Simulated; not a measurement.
**LiCd3 (Fm-3m): comparison of functionals at one structure in Python**

A script is to give a comparison of functionals at one structure; the system is LiCd3 (Fm-3m).

All numbers are computed with an electronic-structure code through its Python package. The levels of theory stand in the script.

**1. Starting point**

It takes space group Fm-3m (No. 225, cubic). Conventional cell: a = 6.793 Å, b = 6.793 Å, c = 6.793 Å, α = 90.00°, β = 90.00°, γ = 90.00°. Around Li (site symmetry m-3m) lie 8 Cd at 2.94 Å. Cd (site symmetry -43m) has 4 Li at 2.94 Å and 4 Cd at 2.94 Å as nearest neighbours. Cd (site symmetry m-3m) has 8 Cd at 2.94 Å as nearest neighbours.

The script holds or builds the structure itself.

**2. The code**

Input file run_xc.py:

```python
# -*- coding: utf-8 -*-
'''Functional comparison for LiCd3 (totals differ with the potentials too).'''

import warnings

import dft as az
from pymatgen.core import Lattice, Structure
from pymatgen.io.ase import AseAtomsAdaptor
from tabulate import tabulate

config = {
    'smearing': 'cold',
    'sigma': 0.15,
    'mesh': (7, 7, 7),
}


def main():
    warnings.simplefilter('ignore', az.DeckWarning)

    pmg_structure = Structure(
        Lattice([(0.0, 3.39671096, 3.39671096), (3.39671096, 0.0, 3.39671096), (3.39671096, 3.39671096, 0.0)]),
        ['Li', 'Cd', 'Cd', 'Cd'],
        [
            (0.0, 0.0, 0.0),
            (0.25, 0.25, 0.25),
            (0.75, 0.75, 0.75),
            (0.5, 0.5, 0.5),
        ],
    )
    licd3 = az.Crystal.from_ase(AseAtomsAdaptor.get_atoms(pmg_structure))

    base = (
        licd3.calculation()
        .pseudopotentials('paw')
        .occupations(config['smearing'], width=config['sigma'])
        .kpoints(*config['mesh'])
        .stress()
    )

    rows = []
    for value in ['pbesol', 'blyp', 'lda']:
        summary = base.functional(value).run().report
        rows.append((value, summary['free_energy_ev'] / len(summary['lattice']['sites']), summary['n_iterations'], sum(summary['stress_gpa'][i][i] for i in range(3)) / 3, summary['n_kpoints']))

    print(tabulate(rows, headers=['functional', 'F/atom (eV)', 'iterations', 'P (GPa)', 'k-points'], floatfmt='.4f', tablefmt='grid'))


if __name__ == '__main__':
    main()
```

**3. The run**

Launch:

```
$ python run_xc.py
```

Output:

```text
+--------------+---------------+--------------+-----------+------------+
| functional   |   F/atom (eV) |   iterations |   P (GPa) |   k-points |
+==============+===============+==============+===========+============+
| pbesol       |    -6188.9763 |            6 |   -1.4333 |         20 |
+--------------+---------------+--------------+-----------+------------+
| blyp         |    -6253.9129 |            8 |    5.6120 |         20 |
+--------------+---------------+--------------+-----------+------------+
| lda          |    -6139.0112 |            7 |   -4.0861 |         20 |
+--------------+---------------+--------------+-----------+------------+
```

Wall time 7.9 s (1 thread of Arm Neoverse V2, shared host); peak memory 0.49 GiB.

**4. What each run gave**

One row for each of the 3 runs:

```tsv
run	functional	energy (eV/atom)	pressure (GPa)	SCF cycles	CPU time (s)
1	pbesol	-6188.9763	-1.43	6	2.1
2	blyp	-6253.9129	5.61	8	2.6
3	lda	-6139.0112	-4.09	7	2.2
```

Energies are free energies F = E - TS of the smeared occupations. Totals under unlike functionals or potentials can't be compared directly.

**5. Results**

| quantity | value |
| --- | --- |
| runs compared | 3 |
| pressure at this cell | -4.1 (lda) to 5.6 GPa (blyp) |

In words: From lowest to highest: LDA (-4.1 GPa), PBEsol (-1.4 GPa) and BLYP (5.6 GPa). At a fixed cell a lower pressure usually means a smaller equilibrium volume, so LDA prefers the smallest cell and BLYP the largest. BLYP and dispersion corrections can be several per cent off in the lattices and pressures of metals. The mesh is modest for a metal, so energies can be off by several to tens of meV an atom and pressures by half a GPa or more; differences at equal mesh fare better. The structure comes from a database of computed cells and needn't be a stable or known phase. Total energies of different functionals can't be compared; pressures, moments and gaps at this one structure can.
